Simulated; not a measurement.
# MnPt3: structure and electronic properties, part 2 of 4

This session takes MnPt3 and sets out to relax cell and atoms and compute bands, density of states and charges.

DFT r2SCAN, scalar-relativistic, plane waves, PAW. Earlier steps stand in the parts before.

## (3) Full relaxation

The input, input.yaml:

```yaml
crystal:
  lattice:
    - [3.9, 0.0, 0.0]
    - [0.0, 3.9, 0.0]
    - [0.0, 0.0, 3.9]
  atoms:
    - { symbol: Mn, position: [0.0, 0.0, 0.0], spin: 4.45 }
    - { symbol: Pt, position: [0.0, 0.5, 0.5], spin: 0.27 }
    - { symbol: Pt, position: [0.5, 0.0, 0.5], spin: 0.27 }
    - { symbol: Pt, position: [0.5, 0.5, 0.0], spin: 0.27 }
basis:
  ecutwfc: 500
kpoints:
  mp_grid: { grid: [12, 12, 12] }
hamiltonian:
  xc: r2scan
scf:
  occupations: { method: gaussian, width: 0.1 }
output:
  forces: true
  stress: true
  eigenvalues: true
  populations: true
magnetization:
  spin_polarized: true
relax:
  adjacent_minimum: "off"
  f_tol: 0.005
  max_steps: 80
  cell: { stress_tol: 0.05 }
```

Started as:

```bash
> dft run input.yaml --threads 1 --pin off --max-ram 2560MiB --backend cpu --events-out ev --progress --plain --runs-dir out
```

The program printed:

```text
Warning: RAYON_NUM_THREADS=1 ignored (pool sized by the plan → 1); use --threads N
Engine: dft, x86_64-unknown-linux-gnu
Pseudopotentials: kind: paw
Pseudopotential: Mn, paw, valence charge 15, recommended cutoff 500 eV (meta_gga), Mn.paw
Pseudopotential: Pt, paw, valence charge 18, recommended cutoff 500 eV (meta_gga), Pt.paw
Functional definition: r2SCAN
  parameter k0 = 0.174
  parameter k1 = 0.065
  parameter a1 = 4.9479
  exchange = r2scan_x(k0 = k0, k1 = k1, a1 = a1)
  correlation = r2scan_c
Crystal: 4 atoms, lattice volume = 59.319 Å³
Basis set: ecut = 500 eV, 1503 PW (Γ), exchange–correlation on 120×120×120 points (64 copies of the dense FFT grid, shifted against one another)
Bands: 45, of which v1, the nominal top of the filled ones, is band 35 counted from 1 (34 counted from 0)
Symmetry: 48 space group operations
Space group: Pm-3m (ITA 221), of the structure as read, at distance tolerance 3.9e-5 Å
Magnetic group: BNS 221.92 (UNI 1594), of the structure as read, at distance tolerance 3.9e-5 Å
k-points: 84 of 1728
Non-local potential: Mn, projectors of the file, l = 0: 3, l = 1: 2, l = 2: 3, l = 3: 1
Non-local potential: Pt, projectors of the file, l = 0: 3, l = 1: 2, l = 2: 2, l = 3: 1
PAW form: soft (Blöchl's): semilocal exchange-correlation on the pseudo side does not see the compensation charge
PAW frozen core: Mn, regenerated for the run's functional (the file was generated under x = pbe(κ = 0.804, μ = 0.2195149727645171), c = pbe(β = 0.06672455060314922))
PAW frozen core: Pt, regenerated for the run's functional (the file was generated under x = pbe(κ = 0.804, μ = 0.2195149727645171), c = pbe(β = 0.06672455060314922))
PAW one-centre angular grid: Mn, 590 points (default); XC on 160 Gauss nodes
PAW one-centre angular grid: Pt, 590 points (default); XC on 160 Gauss nodes
Initial density: superposition of atomic densities (chi_scale 0.1, normalization cell, long waves kept (reshape's long-wave potential 0.00 eV rms))
Starting moments: Σ|m| = 5.26 μB on 4 of 4 sites
Initial wavefunctions: pseudopotential atomic-orbital guess
Functional: x = r2scan, c = r2scan; τ floored in thin density (d = 2e-4 eV/Å³)
SCF iter   1: F=—  HF=-41517.113427 eV  |F-HF|=—  |Δ(HF+E_count)|=         —  Δρ=6.96e-2 (↑6.96e-2 ↓6.19e-2)  dr2=1.33e1  dr2_τ=9.61e-2  dr2_m=7.59e-2  M=4.597 μB ∫|m|=4.745 μB  β_m=1.00  ethr=3.10e-3  ⟨swp⟩=5.9  Hψ=25188  notcnv=0  defer=40
Mixer restart at iter 1: flushing history
preconditioner: auto → Kerker (q_TF=auto, 2.798 Å⁻¹)  [metal: Δε(μ)=0.004 eV  Ē_g=9.872 eV  σ=0.100 eV  W_gap=0.02  n_scr=26 (ndim 8)  ℏωp=29.3 eV  f_vac=0.000  D(μ)=2.24/eV (n_scr^D=18)]
spin=Collinear: Kerker preconditioning applied to the charge; magnetization (m = ρ↑ − ρ↓) channel mixes plain (no charge-response kernel on spin).
SCF iter   2: F=—  HF=-41516.851414 eV  |F-HF|=—  |Δ(HF+E_count)|=   2.62e-1  Δρ=4.33e-2 (↑3.81e-2 ↓4.33e-2)  dr2=5.90e0  dr2_τ=3.11e-2  dr2_m=6.13e-3  M=4.506 μB ∫|m|=4.808 μB  β_m=1.00  ethr=3.10e-3  ⟨swp⟩=2.7  Hψ=14091  notcnv=0  defer=620  κ⁻¹=1.0e0(r=1)
SCF iter   3: F=—  HF=-41516.441995 eV  |F-HF|=—  |Δ(HF+E_count)|=   4.09e-1  Δρ=1.65e-2 (↑1.65e-2 ↓1.28e-2)  dr2=5.24e-1  dr2_τ=4.96e-3  dr2_m=7.15e-3  M=4.461 μB ∫|m|=4.891 μB  β_m=1.00  ethr=3.10e-3  ⟨swp⟩=3.1  Hψ=13464  notcnv=0  defer=617  κ⁻¹=3.7e-2(r=2)
SCF iter   4: F=—  HF=-41516.304779 eV  |F-HF|=—  |Δ(HF+E_count)|=   1.37e-1  Δρ=1.17e-2 (↑9.35e-3 ↓1.17e-2)  dr2=1.82e-1  dr2_τ=4.97e-3  dr2_m=2.48e-3  M=4.498 μB ∫|m|=4.913 μB  β_m=1.00  ethr=7.59e-4  ⟨swp⟩=2.4  Hψ=11476  notcnv=0  defer=594  κ⁻¹=8.6e-3(r=3)
SCF iter   5: F=—  HF=-41516.372316 eV  |F-HF|=—  |Δ(HF+E_count)|=         —  Δρ=4.96e-3 (↑4.59e-3 ↓4.96e-3)  dr2=4.23e-2  dr2_τ=7.06e-4  dr2_m=2.91e-4  M=4.550 μB ∫|m|=4.951 μB  β_m=1.00  ethr=2.64e-4  ⟨swp⟩=2.0  Hψ=13238  notcnv=0  defer=594
Mixer restart at iter 5: flushing history
SCF iter   6: F=—  HF=-41516.389935 eV  |F-HF|=—  |Δ(HF+E_count)|=   1.76e-2  Δρ=4.05e-3 (↑3.91e-3 ↓4.05e-3)  dr2=2.78e-2  dr2_τ=4.79e-4  dr2_m=1.86e-5  M=4.556 μB ∫|m|=4.958 μB  β_m=1.00  ethr=6.13e-5  ⟨swp⟩=1.0  Hψ=7560  notcnv=0  defer=594  κ⁻¹=1.0e0(r=1)
SCF iter   7: F=—  HF=-41516.418605 eV  |F-HF|=—  |Δ(HF+E_count)|=   2.87e-2  Δρ=2.57e-3 (↑1.97e-3 ↓2.57e-3)  dr2=1.02e-2  dr2_τ=1.48e-4  dr2_m=8.16e-5  M=4.564 μB ∫|m|=4.964 μB  β_m=1.00  ethr=4.03e-5  ⟨swp⟩=2.6  Hψ=12590  notcnv=0  defer=594  κ⁻¹=3.4e-2(r=2)
SCF iter   8: F=—  HF=-41516.425431 eV  |F-HF|=—  |Δ(HF+E_count)|=   6.83e-3  Δρ=9.04e-4 (↑6.33e-4 ↓9.04e-4)  dr2=1.24e-3  dr2_τ=1.29e-5  dr2_m=5.89e-5  M=4.555 μB ∫|m|=4.949 μB  β_m=1.00  ethr=1.48e-5  ⟨swp⟩=2.4  Hψ=12749  notcnv=0  defer=594  κ⁻¹=9.6e-3(r=3)
SCF iter   9: F=—  HF=-41516.425687 eV  |F-HF|=—  |Δ(HF+E_count)|=   2.56e-4  Δρ=5.14e-4 (↑4.50e-4 ↓5.14e-4)  dr2=3.91e-4  dr2_τ=7.73e-6  dr2_m=6.85e-6  M=4.546 μB ∫|m|=4.940 μB  β_m=1.00  ethr=1.80e-6  ⟨swp⟩=2.0  Hψ=10339  notcnv=0  defer=593  κ⁻¹=1.5e-3(r=4)
SCF iter  10: F=—  HF=-41516.425882 eV  |F-HF|=—  |Δ(HF+E_count)|=   1.94e-4  Δρ=3.20e-4 (↑3.20e-4 ↓2.87e-4)  dr2=1.13e-4  dr2_τ=3.25e-6  dr2_m=1.93e-5  M=4.546 μB ∫|m|=4.938 μB  β_m=1.00  ethr=5.66e-7  ⟨swp⟩=2.0  Hψ=13386  notcnv=0  defer=593  κ⁻¹=3.5e-4(r=5)
SCF iter  11: F=—  HF=-41516.425994 eV  |F-HF|=—  |Δ(HF+E_count)|=   1.13e-4  Δρ=2.07e-4 (↑1.62e-4 ↓2.07e-4)  dr2=4.39e-5  dr2_τ=1.28e-6  dr2_m=9.08e-6  M=4.555 μB ∫|m|=4.948 μB  β_m=1.00  ethr=1.64e-7  ⟨swp⟩=2.6  Hψ=12729  notcnv=0  defer=593  κ⁻¹=3.5e-4(r=6)
SCF iter  12: F=—  HF=-41516.426007 eV  |F-HF|=—  |Δ(HF+E_count)|=   1.32e-5  Δρ=8.81e-5 (↑8.69e-5 ↓8.81e-5)  dr2=6.83e-6  dr2_τ=2.89e-7  dr2_m=1.14e-6  M=4.572 μB ∫|m|=4.966 μB  β_m=1.00  ethr=6.36e-8  ⟨swp⟩=2.0  Hψ=13354  notcnv=0  defer=593  κ⁻¹=8.3e-5(r=7)
SCF iter  13: F=—  HF=-41516.426002 eV  |F-HF|=—  |Δ(HF+E_count)|=   5.46e-6  Δρ=9.62e-5 (↑9.62e-5 ↓6.97e-5)  dr2=5.14e-6  dr2_τ=3.87e-7  dr2_m=2.54e-6  M=4.567 μB ∫|m|=4.962 μB  β_m=1.00  ethr=9.90e-9  ⟨swp⟩=2.0  Hψ=13404  notcnv=0  defer=593  κ⁻¹=1.7e-5(r=8)
SCF iter  14: F=—  HF=-41516.426002 eV  |F-HF|=—  |Δ(HF+E_count)|=   4.80e-8  Δρ=9.62e-5 (↑9.62e-5 ↓6.97e-5)  dr2=5.13e-6  dr2_τ=3.87e-7  dr2_m=2.54e-6  M=4.567 μB ∫|m|=4.962 μB  β_m=1.00  ethr=7.46e-9  ⟨swp⟩=1.0  Hψ=7560  notcnv=0  defer=593  κ⁻¹=5.8e-10(r=8)
SCF iter  15: F=—  HF=-41516.426011 eV  |F-HF|=—  |Δ(HF+E_count)|=   8.55e-6  Δρ=8.85e-5 (↑8.85e-5 ↓4.89e-5)  dr2=6.56e-6  dr2_τ=2.74e-7  dr2_m=1.32e-6  M=4.564 μB ∫|m|=4.958 μB  β_m=1.00  ethr=7.44e-9  ⟨swp⟩=2.0  Hψ=12901  notcnv=0  defer=593  κ⁻¹=1.3e-9(r=8)
SCF iter  16: F=—  HF=-41516.426020 eV  |F-HF|=—  |Δ(HF+E_count)|=   9.33e-6  Δρ=7.41e-5 (↑7.41e-5 ↓5.52e-5)  dr2=3.71e-6  dr2_τ=2.72e-7  dr2_m=1.20e-6  M=4.552 μB ∫|m|=4.945 μB  β_m=1.00  ethr=7.44e-9  ⟨swp⟩=2.0  Hψ=13391  notcnv=0  defer=593  κ⁻¹=5.0e-9(r=8)
SCF iter  17: F=—  HF=-41516.426021 eV  |F-HF|=—  |Δ(HF+E_count)|=   1.30e-6  Δρ=2.35e-5 (↑2.16e-5 ↓2.35e-5)  dr2=1.10e-7  dr2_τ=2.94e-8  dr2_m=2.08e-7  M=4.554 μB ∫|m|=4.947 μB  β_m=1.00  ethr=5.37e-9  ⟨swp⟩=2.5  Hψ=14031  notcnv=0  defer=593  κ⁻¹=7.7e-9(r=8)
SCF iter  18: F=—  HF=-41516.426022 eV  |F-HF|=—  |Δ(HF+E_count)|=   1.01e-6  Δρ=9.45e-6 (↑9.45e-6 ↓5.90e-6)  dr2=8.98e-8  dr2_τ=1.40e-9  dr2_m=8.37e-9  M=4.556 μB ∫|m|=4.950 μB  β_m=1.00  ethr=1.59e-10  ⟨swp⟩=2.5  Hψ=14647  notcnv=0  defer=593  κ⁻¹=4.1e-8(r=8)
SCF iter  19: F=—  HF=-41516.426022 eV  |F-HF|=—  |Δ(HF+E_count)|=   8.13e-8  Δρ=5.97e-6 (↑5.97e-6 ↓4.29e-6)  dr2=3.97e-8  dr2_τ=9.61e-10  dr2_m=3.28e-9  M=4.557 μB ∫|m|=4.951 μB  β_m=1.00  ethr=1.30e-10  ⟨swp⟩=2.0  Hψ=13360  notcnv=0  defer=593  κ⁻¹=5.6e-8(r=8)
SCF iter  20: F=-41516.426022 eV  HF=-41516.426022 eV  |F-HF|=4.95e-8  |Δ(HF+E_count)|=   2.51e-8  Δρ=5.70e-6 (↑5.45e-6 ↓5.70e-6)  dr2=1.11e-8  dr2_τ=1.69e-9  dr2_m=1.16e-8  M=4.558 μB ∫|m|=4.951 μB  ethr=5.75e-11  ⟨swp⟩=8.3  Hψ=35564  notcnv=0
SCF 1 converged in 20 iterations: F = -41516.426022 eV  dr2 = 1.11e-8
relax step   1: F+E_penalty+E_count = -41516.42602231 eV  Δ(F+E_penalty+E_count) = +0.000e0 eV  max|allowed force component| = 2.887e-28 eV/Å  Δτ_max = 0.0000 Å  P = +1.583 GPa  Ω = 59.319 Å³  (20 SCF iters, dr2 threshold 1.00e-7 eV, accepted)
[... 21 lines left out ...]
relax step   2: F+E_penalty+E_count = -41516.42435755 eV  Δ(F+E_penalty+E_count) = +1.665e-3 eV  max|allowed force component| = 1.267e-28 eV/Å  Δτ_max = 0.0000 Å  P = -1.914 GPa  Ω = 60.249 Å³  energy of the carried Pulay correction = -5.426e-4 eV  (12 SCF iters, dr2 threshold 4.00e-7 eV, rejected (line search))
[... 20 lines left out ...]
relax step   3: F+E_penalty+E_count = -41516.42778740 eV  Δ(F+E_penalty+E_count) = -1.765e-3 eV  max|allowed force component| = 3.109e-29 eV/Å  Δτ_max = 0.0000 Å  P = -0.028 GPa  Ω = 59.736 Å³  energy of the carried Pulay correction = -2.446e-4 eV  (16 SCF iters, accepted)
[... 19 lines left out ...]
relax step   4: F+E_penalty+E_count = -41516.42805118 eV  Δ(F+E_penalty+E_count) = -2.638e-4 eV  max|allowed force component| = 1.643e-29 eV/Å  Δτ_max = 0.0000 Å  P = -0.024 GPa  Ω = 59.736 Å³  stress off target by 2.44e-2 GPa  SCF on the basis re-selected at this cell (its energy is not comparable with the rows above)  (15 SCF iters)
basis re-selected at this cell: Δ(F+E_penalty+E_count) = -2.638e-4 eV, ΔP = +0.004 GPa vs the last step (what re-selecting the basis moved, of the pressure what is left beyond the Pulay correction that the steps carried, after the strain that the cell walked since its last selection, with what the two solves' SCF thresholds leave and, on support functions, any second-order correction that the steps lacked; it is no measure of the basis error at this ecutwfc). This SCF's stress stands 2.44e-2 GPa from its target on what of the cell is left free (relax.cell.stress_tol is 5.00e-2 GPa) and its largest allowed force component is 1.64e-29 eV/Å (relax.f_tol is 5.00e-3 eV/Å): within both
SCF converged after 15 iterations
Stability not checked: this state was not tested for a lower state beside it, because the mixer in use, unlike msr1, does not test its closes by its own steps (another_mixer; see scf.mixing.algorithm and scf.lower_state_search)
Magnetization: 4.5742 μB (36.7871 up, 32.2129 down)
Absolute magnetization: 4.9710 μB (∫|ρ↑−ρ↓|, with the PAW one-centre terms)
Spin contamination: 0.2765 ħ² per cell (⟨S²⟩ above its minimum at these occupations)
Per-site moments (μB) at R_I (Å): [(4.0572802224299895, 1.1402195342773063), (0.19527241141551488, 1.1402195342773063), (0.19527241141551482, 1.1402195342773063), (0.19527241141551474, 1.1402195342773063)]
Free energy (F): -41516.428051 eV
Harris-Foulkes:  -41516.428051 eV  (|F-HF|=2.91e-11)
Internal energy: -41516.412790 eV  (E = F + TS)
E sigma→0 (E₀):  -41516.420420 eV
Entropy (-TS):   -0.015261 eV (-3.815 meV/atom)
Fermi energy:    21.064659 eV
--- Per-component energies (eV) ---
  E_band       = -715.003473
  E_kinetic    = 2215.476699
  E_local      = -6312.391466  (includes V_loc(G=0)·N_el)
  E_nonlocal   = 855.082593
  E_hartree    = 2420.592339
  E_xc         = -860.349400
  E_vxc        = -1175.001880  (∫ρ·V_xc dr)
  E_paw        = -29754.873209  (= ΣΔE_a)
  E_vpaw       = -1215.539898  (= ΣTr[D̂ρ^β])
  E_aug_tail   = 0.000438  (compensation charges beyond the density's cutoff)
  E_vtau       = 76.185371  (kinetic-family band-sum trace: ∫τ·v_τ [+ j·A + Jᵃ·Aᵃ] dr)
  E_ewald      = -10078.973256
  E_core_change = -0.977526  (= ΣΔE_core)
  E_smearing   = -0.015261  (= −TS)
  E_closure    = 0.000000  (closes the sum)
  Σ components = -41516.428051   (vs F -41516.428051, Δ=0.00e0)
--- Forces (eV/Å), atoms counted from 1 ---
  atom   1  Mn     0.00000000     0.00000000     0.00000000
  atom   2  Pt     0.00000000     0.00000000     0.00000000
  atom   3  Pt    -0.00000000     0.00000000    -0.00000000
  atom   4  Pt    -0.00000000    -0.00000000     0.00000000
  max |Σ_I F_I| component: 9.99e-30 eV/Å
--- Stress (GPa, compression-positive) ---
       -0.024403      -0.000000      -0.000000
       -0.000000      -0.024403      -0.000000
       -0.000000      -0.000000      -0.024403
  P = ⅓ Tr σ = -0.0244 GPa (-0.244 kbar)
--- Band table (eV; the first three rows and the last of 168) ---
  k-point 0 ↑: bands = ["-79.4764", "-79.4368", "-79.4368", "-63.7051", "-33.2980", "-33.2980", "-33.2980", "-33.0423", "-33.0423", "-33.0423", "-32.9418", "-32.9418", "-32.9418", "-31.1743", "-31.1743", "-31.1743", "11.1167", "13.9464", "14.4513", "14.4513", "14.6703", "14.6703", "14.6703", "17.4260", "17.4260", "17.4260", "19.0454", "19.0454", "20.4072", "20.4072", "20.4627", "20.4627", "20.4627", "21.0772", "21.5918", "21.5918", "21.5918", "23.0041", "23.0041", "23.0041", "29.7538", "29.7538", "31.5562", "32.6436", "32.6436"]
[... 3 lines left out ...]
--- Relaxed structure (3 steps of the walk, 2 accepted, 1 SCFs on fresh bases) ---
  F+E_penalty+E_count = -41516.42805118 eV   max|allowed force component| = 1.643e-29 eV/Å   (the final SCF, on the basis selected at the relaxed cell)
  cell:  # Å, volume = 59.7363 Å³
    - [3.909124677473213, 6.419766481290786e-35, 0.0]
    - [6.419766481290786e-35, 3.909124677473213, 6.419766481290786e-35]
    - [-6.419766481290786e-35, 6.419766481290786e-35, 3.909124677473213]
  atoms:
    - { symbol: Mn, position: [-4.266774170219795e-46, -8.392024306833069e-48, 1.122835307952578e-47] }
    - { symbol: Pt, position: [5.988462971197069e-47, 0.5, 0.5] }
    - { symbol: Pt, position: [0.5, -3.180590005009713e-49, 0.5] }
    - { symbol: Pt, position: [0.5, 0.5, -3.3683517258936896e-47] }
--- Löwdin populations: 4 sites ---
  site symbol       q [e]    m [muB]
     0     Mn     14.3371     4.1404
     1     Pt     18.0071     0.1824
     2     Pt     18.0071     0.1824
     3     Pt     18.0071     0.1824
  spilling = 0.009300 (of n_electrons = 69.000000)
```

Run time: 5.4 min. Hardware: 1 thread of Intel Xeon Platinum 8259CL at 2.50GHz (Skylake/Cascade Lake), shared host; peak memory 0.85 GiB.

Step by step:

```
step  energy from step 1 (eV/cell)  largest force component (eV/Å)  pressure (GPa)  volume (Å³)
   1                        0.0000                          0.0000            1.58        59.32
   2                        0.0017                          0.0000           -1.91        60.25
   3                       -0.0018                          0.0000           -0.03        59.74
   4                       -0.0020                          0.0000           -0.02        59.74
```

Step 1 is the start. Step 4 repeats the geometry before it on a plane-wave basis chosen anew for that cell, so its energy need not be comparable with the rows above. Step 2 was tried and not accepted.

|  | before | after | change |
| --- | --- | --- | --- |
| a (Å) | 3.900 | 3.909 | +0.2 % |
| b (Å) | 3.900 | 3.909 | +0.2 % |
| c (Å) | 3.900 | 3.909 | +0.2 % |
| volume (Å³/atom) | 14.83 | 14.93 | +0.7 % |
| shortest distance (Å) | 2.758 | 2.764 | +0.2 % |
| space group (0.01 Å) | Pm-3m | Pm-3m | same |

Forces and stress were held to the start's 48 operations: a distortion of lower symmetry was not tested.

Per atom:

```
atom  moment in the atom's sphere (μB)  Löwdin electrons
 Mn1                              4.06             14.34
 Pt2                              0.20             18.01
 Pt3                              0.20             18.01
 Pt4                              0.20             18.01
```

The Löwdin counts miss 0.64 of the 69 electrons, which the atomic orbitals do not span, so they are no charges.

(Continued in part 3 of 4.)
